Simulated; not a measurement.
**C: how settings move the results**

This session on C sets out to see how the smearing width on a coarse mesh moves the results, then test the ratio of density to wavefunction cutoff, then make a cell with atoms moved and axes strained at random.

Computed with an electronic-structure code (DFT LDA, scalar-relativistic, plane waves, PAW, unless a step's input says otherwise).

1 further run of the same task is left out (set aside as unsound or not needed).

## Step 1: The starting structure

It takes space group Cmme (No. 67, orthorhombic). Conventional cell: a = 2.456 Å, b = 4.254 Å, c = 7.173 Å, α = 90.00°, β = 90.00°, γ = 90.00°. C (site symmetry m) has 3 C at 1.42 Å as nearest neighbours.

As a file:

```xyz
4
Lattice="1.2280 -2.1271 0.0000 1.2280 2.1271 0.0000 0.0000 0.0000 7.1733" Properties=species:S:1:pos:R:3 pbc="T T T"
C     1.2280    1.7724    5.4025
C     1.2280   -0.3547    1.7708
C     1.2280   -1.7724    1.7708
C     1.2280    0.3547    5.4025
```

Source of the structure: the Materials Project (structure only). It is taken as it stands there.

## Step 2: The base run, which the others are set against

Input file input.yaml:

```yaml
crystal:
  lattice:
    - [1.22804797, -2.12706182, 0.0]
    - [1.22804797, 2.12706182, 0.0]
    - [0.0, 0.0, 7.17326776]
  atoms:
    - { symbol: C, position: [0.08337946, 0.91662054, 0.7531376] }
    - { symbol: C, position: [0.58337946, 0.41662054, 0.2468624] }
    - { symbol: C, position: [0.91662054, 0.08337946, 0.2468624] }
    - { symbol: C, position: [0.41662054, 0.58337946, 0.7531376] }
basis:
  ecutwfc: 420
kpoints:
  mp_grid: { grid: [18, 18, 6] }
hamiltonian:
  xc: lda
scf:
  occupations: { method: gaussian, width: 0.1 }
output:
  forces: true
  stress: true
  eigenvalues: true
  populations: true
  write_density: true
  write_potential: true
  elf: true
  volumetric_format: npy
```

It was run beforehand and gave: -242.9778 eV/atom at zero smearing, pressure -3.92 GPa, largest force 0.026 eV/Å, gap on the mesh 0.02 eV, in 6 SCF cycles and 21 s.

## Step 3: Smearing width on a coarse mesh: Gaussian 0.01 eV

input.yaml: that of step 2 with these lines changed.

```diff
@@ -13,3 +13,3 @@
 kpoints:
-  mp_grid: { grid: [18, 18, 6] }
+  mp_grid: { grid: [9, 9, 3] }
 hamiltonian:
@@ -17,3 +17,3 @@
 scf:
-  occupations: { method: gaussian, width: 0.1 }
+  occupations: { method: gaussian, width: 0.01 }
 output:
@@ -22,6 +22 @@
   eigenvalues: true
-  populations: true
-  write_density: true
-  write_potential: true
-  elf: true
-  volumetric_format: npy
```

Run with:

```
$ dft run input.yaml --threads 1 --pin off --max-ram 2560MiB --backend cpu --events-out ev --progress --plain --runs-dir out
```

The log of the run, shortened:

```text
Warning: RAYON_NUM_THREADS=1 ignored (pool sized by the plan → 1); use --threads N
[...]
Pseudopotentials: kind: paw
Pseudopotential: C, paw, valence charge 4, recommended cutoff 420 eV (normal), C.paw
Functional definition: SPW92
[...]
Crystal: 4 atoms, lattice volume = 37.475 Å³
Basis set: ecut = 420 eV, 713 PW (Γ)
Bands: 12, of which v1, the nominal top of the filled ones, is band 8 counted from 1 (7 counted from 0)
Symmetry: 8 space group operations
Space group: Cmme (ITA 67), of the structure as read, at distance tolerance 3.3e-5 Å
k-points: 50 of 243
[...]
SCF iter   1: F=—  HF=-971.895771 eV  |F-HF|=—  |Δ(HF+E_count)|=         —  Δρ=6.16e-3  dr2=4.72e-3  ethr=1.77e-3  ⟨swp⟩=5.6  Hψ=3498  notcnv=0
[...]
SCF iter   6: F=-971.894679 eV  HF=-971.894679 eV  |F-HF|=4.38e-10  |Δ(HF+E_count)|=   7.03e-8  Δρ=2.44e-6  dr2=1.47e-9  ethr=6.25e-10  ⟨swp⟩=5.7  Hψ=2643  notcnv=0
[...]
SCF converged after 6 iterations
Free energy (F): -971.894679 eV
[...]
E sigma→0 (E₀):  -971.894679 eV
Fermi energy:    6.047940 eV
[...]
--- Forces (eV/Å), atoms counted from 1 ---
  atom   1  C      0.00000000     0.02988118    -0.00089490
  atom   2  C      0.00000000     0.02988118     0.00089490
  atom   3  C     -0.00000000    -0.02988118     0.00089490
  atom   4  C     -0.00000000    -0.02988118    -0.00089490
[...]
--- Stress (GPa, compression-positive) ---
       -4.984136      -0.000000       0.000000
       -0.000000      -5.306443      -0.000000
        0.000000      -0.000000      -1.436905
  P = ⅓ Tr σ = -3.9092 GPa (-39.092 kbar)
--- Band table (eV; the first three rows and the last of 50) ---
  k-point 0: bands = ["-13.4141", "-13.2249", "-2.3501", "-0.8953", "3.0380", "3.0436", "3.0446", "3.0628", "9.4071", "14.3949", "14.4286", "14.4495"]
[...]
```

Run time: 2.5 s. Hardware: 1 thread of Intel Xeon at 2.50GHz (Skylake/Cascade Lake), shared host; peak memory 0.3 GiB.

This run gives -242.9737 eV/atom at zero smearing, pressure -3.91 GPa, largest force 0.030 eV/Å and a gap of 0.16 eV on the mesh.

## Step 4: Smearing width on a coarse mesh: Gaussian 0.05 eV

input.yaml: that of step 3 with these lines changed.

```diff
@@ -17,3 +17,3 @@
 scf:
-  occupations: { method: gaussian, width: 0.01 }
+  occupations: { method: gaussian, width: 0.05 }
 output:
```

Run with:

```
$ dft run input.yaml --threads 1 --pin off --max-ram 2560MiB --backend cpu --events-out ev --progress --plain --runs-dir out
```

The log of the run, shortened:

```text
Warning: RAYON_NUM_THREADS=1 ignored (pool sized by the plan → 1); use --threads N
[...]
Pseudopotentials: kind: paw
Pseudopotential: C, paw, valence charge 4, recommended cutoff 420 eV (normal), C.paw
Functional definition: SPW92
[...]
Crystal: 4 atoms, lattice volume = 37.475 Å³
Basis set: ecut = 420 eV, 713 PW (Γ)
Bands: 12, of which v1, the nominal top of the filled ones, is band 8 counted from 1 (7 counted from 0)
Symmetry: 8 space group operations
Space group: Cmme (ITA 67), of the structure as read, at distance tolerance 3.3e-5 Å
k-points: 50 of 243
[...]
SCF iter   1: F=—  HF=-971.895820 eV  |F-HF|=—  |Δ(HF+E_count)|=         —  Δρ=6.16e-3  dr2=4.72e-3  ethr=1.77e-3  ⟨swp⟩=5.7  Hψ=3363  notcnv=0
[...]
SCF iter   6: F=-971.894690 eV  HF=-971.894690 eV  |F-HF|=3.84e-10  |Δ(HF+E_count)|=   7.03e-8  Δρ=2.39e-6  dr2=1.37e-9  ethr=6.25e-10  ⟨swp⟩=5.8  Hψ=2713  notcnv=0
[...]
SCF converged after 6 iterations
Free energy (F): -971.894690 eV
[...]
E sigma→0 (E₀):  -971.894649 eV
Entropy (-TS):   -0.000082 eV (-0.020 meV/atom)
Fermi energy:    6.047948 eV
[...]
--- Forces (eV/Å), atoms counted from 1 ---
  atom   1  C      0.00000000     0.02972456    -0.00091097
  atom   2  C      0.00000000     0.02972456     0.00091097
  atom   3  C     -0.00000000    -0.02972456     0.00091097
  atom   4  C     -0.00000000    -0.02972456    -0.00091097
[...]
--- Stress (GPa, compression-positive) ---
       -4.986105      -0.000000       0.000000
       -0.000000      -5.305008      -0.000000
        0.000000      -0.000000      -1.435090
  P = ⅓ Tr σ = -3.9087 GPa (-39.087 kbar)
--- Band table (eV; the first three rows and the last of 50) ---
  k-point 0: bands = ["-13.4141", "-13.2249", "-2.3500", "-0.8952", "3.0381", "3.0436", "3.0446", "3.0628", "9.4071", "14.3950", "14.4286", "14.4496"]
[...]
```

Run time: 2.6 s. Hardware: 1 thread of Intel Xeon at 2.50GHz (Skylake/Cascade Lake), shared host; peak memory 0.3 GiB.

Read-out: -242.9737 eV/atom at zero smearing, pressure -3.91 GPa, largest force 0.030 eV/Å and a gap of 0.16 eV on the mesh.

## Step 5: Smearing width on a coarse mesh set to Gaussian 0.1 eV

input.yaml: that of step 4 with these lines changed.

```diff
@@ -17,3 +17,3 @@
 scf:
-  occupations: { method: gaussian, width: 0.05 }
+  occupations: { method: gaussian, width: 0.1 }
 output:
```

Run with:

```
$ dft run input.yaml --threads 1 --pin off --max-ram 2560MiB --backend cpu --events-out ev --progress --plain --runs-dir out
```

The log of the run, shortened:

```text
Warning: RAYON_NUM_THREADS=1 ignored (pool sized by the plan → 1); use --threads N
[...]
Pseudopotentials: kind: paw
Pseudopotential: C, paw, valence charge 4, recommended cutoff 420 eV (normal), C.paw
Functional definition: SPW92
[...]
Crystal: 4 atoms, lattice volume = 37.475 Å³
Basis set: ecut = 420 eV, 713 PW (Γ)
Bands: 12, of which v1, the nominal top of the filled ones, is band 8 counted from 1 (7 counted from 0)
Symmetry: 8 space group operations
Space group: Cmme (ITA 67), of the structure as read, at distance tolerance 3.3e-5 Å
k-points: 50 of 243
[...]
SCF iter   1: F=—  HF=-971.896142 eV  |F-HF|=—  |Δ(HF+E_count)|=         —  Δρ=6.16e-3  dr2=4.72e-3  ethr=1.77e-3  ⟨swp⟩=5.3  Hψ=3315  notcnv=0
[...]
SCF iter   6: F=-971.895010 eV  HF=-971.895010 eV  |F-HF|=3.12e-9  |Δ(HF+E_count)|=   5.87e-8  Δρ=1.87e-6  dr2=3.66e-9  ethr=6.25e-10  ⟨swp⟩=5.3  Hψ=2351  notcnv=0
[...]
SCF converged after 6 iterations
Free energy (F): -971.895010 eV
[...]
E sigma→0 (E₀):  -971.894455 eV
Entropy (-TS):   -0.001110 eV (-0.278 meV/atom)
Fermi energy:    6.047499 eV
[...]
--- Forces (eV/Å), atoms counted from 1 ---
  atom   1  C      0.00000000     0.02802954    -0.00111819
  atom   2  C      0.00000000     0.02802954     0.00111819
  atom   3  C     -0.00000000    -0.02802954     0.00111819
  atom   4  C     -0.00000000    -0.02802954    -0.00111819
[...]
--- Stress (GPa, compression-positive) ---
       -5.004660      -0.000000       0.000000
       -0.000000      -5.292063      -0.000000
        0.000000      -0.000000      -1.416914
  P = ⅓ Tr σ = -3.9045 GPa (-39.045 kbar)
--- Band table (eV; the first three rows and the last of 50) ---
  k-point 0: bands = ["-13.4139", "-13.2248", "-2.3500", "-0.8952", "3.0383", "3.0438", "3.0447", "3.0629", "9.4071", "14.3951", "14.4287", "14.4497"]
[...]
```

Wall time 2.5 s (1 thread of Intel Xeon at 2.50GHz (Skylake/Cascade Lake), shared host); peak memory 0.31 GiB.

Result: -242.9736 eV/atom at zero smearing, pressure -3.90 GPa, largest force 0.028 eV/Å and a gap of 0.16 eV on the mesh.

## Step 6: Smearing width on a coarse mesh set to Gaussian 0.2 eV

input.yaml: that of step 5 with these lines changed.

```diff
@@ -17,3 +17,3 @@
 scf:
-  occupations: { method: gaussian, width: 0.1 }
+  occupations: { method: gaussian, width: 0.2 }
 output:
```

Run with:

```
$ dft run input.yaml --threads 1 --pin off --max-ram 2560MiB --backend cpu --events-out ev --progress --plain --runs-dir out
```

The log of the run, shortened:

```text
Warning: RAYON_NUM_THREADS=1 ignored (pool sized by the plan → 1); use --threads N
[...]
Pseudopotentials: kind: paw
Pseudopotential: C, paw, valence charge 4, recommended cutoff 420 eV (normal), C.paw
Functional definition: SPW92
[...]
Crystal: 4 atoms, lattice volume = 37.475 Å³
Basis set: ecut = 420 eV, 713 PW (Γ)
Bands: 12, of which v1, the nominal top of the filled ones, is band 8 counted from 1 (7 counted from 0)
Symmetry: 8 space group operations
Space group: Cmme (ITA 67), of the structure as read, at distance tolerance 3.3e-5 Å
k-points: 50 of 243
[...]
SCF iter   1: F=—  HF=-971.898032 eV  |F-HF|=—  |Δ(HF+E_count)|=         —  Δρ=6.16e-3  dr2=4.72e-3  ethr=1.77e-3  ⟨swp⟩=4.7  Hψ=3248  notcnv=0
[...]
SCF iter   6: F=-971.896904 eV  HF=-971.896904 eV  |F-HF|=2.17e-9  |Δ(HF+E_count)|=   3.52e-8  Δρ=1.46e-6  dr2=2.52e-9  ethr=6.25e-10  ⟨swp⟩=5.0  Hψ=2181  notcnv=0
[...]
SCF converged after 6 iterations
Free energy (F): -971.896904 eV
[...]
E sigma→0 (E₀):  -971.894308 eV
Entropy (-TS):   -0.005193 eV (-1.298 meV/atom)
Fermi energy:    6.048983 eV
[...]
--- Forces (eV/Å), atoms counted from 1 ---
  atom   1  C      0.00000000     0.02168540    -0.00156592
  atom   2  C      0.00000000     0.02168540     0.00156592
  atom   3  C     -0.00000000    -0.02168540     0.00156592
  atom   4  C     -0.00000000    -0.02168540    -0.00156592
[...]
--- Stress (GPa, compression-positive) ---
       -5.017546      -0.000000       0.000000
       -0.000000      -5.293186      -0.000000
        0.000000      -0.000000      -1.359770
  P = ⅓ Tr σ = -3.8902 GPa (-38.902 kbar)
--- Band table (eV; the first three rows and the last of 50) ---
  k-point 0: bands = ["-13.4135", "-13.2243", "-2.3497", "-0.8948", "3.0390", "3.0445", "3.0451", "3.0633", "9.4072", "14.3958", "14.4291", "14.4500"]
[...]
```

Run time: 2.3 s. Hardware: 1 thread of Intel Xeon at 2.50GHz (Skylake/Cascade Lake), shared host; peak memory 0.31 GiB.

This run gives -242.9736 eV/atom at zero smearing, pressure -3.89 GPa, largest force 0.022 eV/Å and a gap of 0.16 eV on the mesh.

## Step 7: Smearing width on a coarse mesh: Gaussian 0.4 eV

input.yaml: that of step 6 with these lines changed.

```diff
@@ -17,3 +17,3 @@
 scf:
-  occupations: { method: gaussian, width: 0.2 }
+  occupations: { method: gaussian, width: 0.4 }
 output:
```

Run with:

```
$ dft run input.yaml --threads 1 --pin off --max-ram 2560MiB --backend cpu --events-out ev --progress --plain --runs-dir out
```

The log of the run, shortened:

```text
Warning: RAYON_NUM_THREADS=1 ignored (pool sized by the plan → 1); use --threads N
[...]
Pseudopotentials: kind: paw
Pseudopotential: C, paw, valence charge 4, recommended cutoff 420 eV (normal), C.paw
Functional definition: SPW92
[...]
Crystal: 4 atoms, lattice volume = 37.475 Å³
Basis set: ecut = 420 eV, 713 PW (Γ)
Bands: 12, of which v1, the nominal top of the filled ones, is band 8 counted from 1 (7 counted from 0)
Symmetry: 8 space group operations
Space group: Cmme (ITA 67), of the structure as read, at distance tolerance 3.3e-5 Å
k-points: 50 of 243
[...]
SCF iter   1: F=—  HF=-971.905099 eV  |F-HF|=—  |Δ(HF+E_count)|=         —  Δρ=6.16e-3  dr2=4.73e-3  ethr=1.77e-3  ⟨swp⟩=5.2  Hψ=3217  notcnv=0
[...]
SCF iter   6: F=-971.903897 eV  HF=-971.903897 eV  |F-HF|=3.63e-9  |Δ(HF+E_count)|=   6.55e-8  Δρ=1.82e-6  dr2=4.10e-9  ethr=6.25e-10  ⟨swp⟩=5.5  Hψ=2504  notcnv=0
[...]
SCF converged after 6 iterations
Free energy (F): -971.903897 eV
[...]
E sigma→0 (E₀):  -971.895584 eV
Entropy (-TS):   -0.016625 eV (-4.156 meV/atom)
Fermi energy:    6.053015 eV
[...]
--- Forces (eV/Å), atoms counted from 1 ---
  atom   1  C      0.00000000     0.01795408    -0.00245330
  atom   2  C      0.00000000     0.01795408     0.00245330
  atom   3  C     -0.00000000    -0.01795408     0.00245330
  atom   4  C     -0.00000000    -0.01795408    -0.00245330
[...]
--- Stress (GPa, compression-positive) ---
       -5.048118      -0.000000       0.000000
       -0.000000      -5.291222      -0.000000
        0.000000      -0.000000      -1.242197
  P = ⅓ Tr σ = -3.8605 GPa (-38.605 kbar)
--- Band table (eV; the first three rows and the last of 50) ---
  k-point 0: bands = ["-13.4126", "-13.2234", "-2.3492", "-0.8942", "3.0401", "3.0457", "3.0461", "3.0643", "9.4072", "14.3968", "14.4300", "14.4510"]
[...]
```

It took 2.7 s on 1 thread of Intel Xeon at 2.50GHz (Skylake/Cascade Lake), shared host; peak memory 0.3 GiB.

Read-out: -242.9739 eV/atom at zero smearing, pressure -3.86 GPa, largest force 0.018 eV/Å and a gap of 0.16 eV on the mesh.

## Step 8: Summary: the smearing width on a coarse mesh

ΔE: energy per atom at zero smearing, less that of the base run (18×18×6 mesh through Γ, Gaussian smearing of 0.1 eV). Pressure is positive in compression.

```csv
"rule, width (eV)",ΔE (meV/atom),"ΔF, free energy (meV/atom)",pressure (GPa),largest change of a force component (eV/Å),gap on the mesh (eV),SCF cycles,CPU time
Gaussian 0.01,4.15,4.20,-3.91,0.004,0.156,6,2.4 s
Gaussian 0.05,4.16,4.20,-3.91,0.004,0.156,6,2.6 s
Gaussian 0.1,4.21,4.12,-3.90,0.002,0.156,6,2.5 s
Gaussian 0.2,4.24,3.64,-3.89,0.004,0.156,6,2.2 s
Gaussian 0.4,3.92,1.89,-3.86,0.008,0.156,6,2.6 s
```

The times were taken beside other jobs on the same host; read them as orders of magnitude.



## Step 9: Ratio of density to wavefunction cutoff set to 2

input.yaml: that of step 7 with these lines changed.

```diff
@@ -12,4 +12,5 @@
   ecutwfc: 420
+  ecutrho_ratio: 2
 kpoints:
-  mp_grid: { grid: [9, 9, 3] }
+  mp_grid: { grid: [18, 18, 6] }
 hamiltonian:
@@ -17,3 +18,3 @@
 scf:
-  occupations: { method: gaussian, width: 0.4 }
+  occupations: { method: gaussian, width: 0.1 }
 output:
```

Run with:

```
$ dft run input.yaml --threads 1 --pin off --max-ram 2560MiB --backend cpu --events-out ev --progress --plain --runs-dir out
```

The log of the run, shortened:

```text
Warning: basis.ecutrho_ratio = 2 (ecutrho = 840 eV) is below the records' recommended 1680 eV
settings of this run that can trade accuracy for cost: basis.ecutrho_ratio < 4. Do not mix this run's numbers with those of runs without the same settings; the input reference describes each key
Warning: RAYON_NUM_THREADS=1 ignored (pool sized by the plan → 1); use --threads N
[...]
Pseudopotentials: kind: paw
Pseudopotential: C, paw, valence charge 4, recommended cutoff 420 eV (normal), C.paw
Functional definition: SPW92
[...]
Crystal: 4 atoms, lattice volume = 37.475 Å³
Basis set: ecut = 420 eV, 713 PW (Γ)
Bands: 12, of which v1, the nominal top of the filled ones, is band 8 counted from 1 (7 counted from 0)
Symmetry: 8 space group operations
Space group: Cmme (ITA 67), of the structure as read, at distance tolerance 3.3e-5 Å
k-points: 364 of 1944
[...]
SCF converged after 6 iterations
Free energy (F): -971.919335 eV
[...]
E sigma→0 (E₀):  -971.919138 eV
Entropy (-TS):   -0.000394 eV (-0.098 meV/atom)
Fermi energy:    6.050940 eV
[...]
--- Forces (eV/Å), atoms counted from 1 ---
  atom   1  C      0.00000000     0.02511263    -0.00201005
  atom   2  C      0.00000000     0.02511263     0.00201005
  atom   3  C     -0.00000000    -0.02511263     0.00201005
  atom   4  C     -0.00000000    -0.02511263    -0.00201005
[...]
--- Stress (GPa, compression-positive) ---
       -5.103319      -0.000000       0.000000
       -0.000000      -5.262369      -0.000000
        0.000000      -0.000000      -0.940615
  P = ⅓ Tr σ = -3.7688 GPa (-37.688 kbar)
--- Band table (eV; the first three rows and the last of 364) ---
  k-point 0: bands = ["-13.4114", "-13.2222", "-2.3489", "-0.8938", "3.0404", "3.0458", "3.0466", "3.0649", "9.4075", "14.3971", "14.4305", "14.4516"]
[...]
settings of this run that can trade accuracy for cost: basis.ecutrho_ratio < 4. Do not mix this run's numbers with those of runs without the same settings; the input reference describes each key
```

It took 31 s on 1 thread of Intel Xeon at 2.50GHz (Skylake/Cascade Lake), shared host; peak memory 0.47 GiB.

Read-out: -242.9798 eV/atom at zero smearing, pressure -3.77 GPa, largest force 0.025 eV/Å and a gap of 0.02 eV on the mesh. The log warns that the cutoff lies under the recommended one.

## Step 10: Ratio of density to wavefunction cutoff set to 3

input.yaml: that of step 9 with these lines changed.

```diff
@@ -12,3 +12,3 @@
   ecutwfc: 420
-  ecutrho_ratio: 2
+  ecutrho_ratio: 3
 kpoints:
```

Run with:

```
$ dft run input.yaml --threads 1 --pin off --max-ram 2560MiB --backend cpu --events-out ev --progress --plain --runs-dir out
```

The log of the run, shortened:

```text
Warning: basis.ecutrho_ratio = 3 (ecutrho = 1260 eV) is below the records' recommended 1680 eV
settings of this run that can trade accuracy for cost: basis.ecutrho_ratio < 4. Do not mix this run's numbers with those of runs without the same settings; the input reference describes each key
Warning: RAYON_NUM_THREADS=1 ignored (pool sized by the plan → 1); use --threads N
[...]
Pseudopotentials: kind: paw
Pseudopotential: C, paw, valence charge 4, recommended cutoff 420 eV (normal), C.paw
Functional definition: SPW92
[...]
Crystal: 4 atoms, lattice volume = 37.475 Å³
Basis set: ecut = 420 eV, 713 PW (Γ)
Bands: 12, of which v1, the nominal top of the filled ones, is band 8 counted from 1 (7 counted from 0)
Symmetry: 8 space group operations
Space group: Cmme (ITA 67), of the structure as read, at distance tolerance 3.3e-5 Å
k-points: 364 of 1944
[...]
SCF converged after 6 iterations
Free energy (F): -971.911461 eV
[...]
E sigma→0 (E₀):  -971.911264 eV
Entropy (-TS):   -0.000394 eV (-0.098 meV/atom)
Fermi energy:    6.051268 eV
[...]
--- Forces (eV/Å), atoms counted from 1 ---
  atom   1  C      0.00000000     0.02590461    -0.00289295
  atom   2  C      0.00000000     0.02590461     0.00289295
  atom   3  C     -0.00000000    -0.02590461     0.00289295
  atom   4  C     -0.00000000    -0.02590461    -0.00289295
[...]
--- Stress (GPa, compression-positive) ---
       -5.254413      -0.000000       0.000000
       -0.000000      -5.414476      -0.000000
        0.000000      -0.000000      -1.103312
  P = ⅓ Tr σ = -3.9241 GPa (-39.241 kbar)
--- Band table (eV; the first three rows and the last of 364) ---
  k-point 0: bands = ["-13.4119", "-13.2226", "-2.3488", "-0.8937", "3.0409", "3.0464", "3.0472", "3.0654", "9.4074", "14.3975", "14.4309", "14.4519"]
[...]
settings of this run that can trade accuracy for cost: basis.ecutrho_ratio < 4. Do not mix this run's numbers with those of runs without the same settings; the input reference describes each key
```

Run time: 21 s. Hardware: 1 thread of Intel Xeon at 2.50GHz (Skylake/Cascade Lake), shared host; peak memory 0.47 GiB.

Read-out: -242.9778 eV/atom at zero smearing, pressure -3.92 GPa, largest force 0.026 eV/Å and a gap of 0.02 eV on the mesh. The log warns that the cutoff lies under the recommended one.

(Part 1 of 2 ends here.)
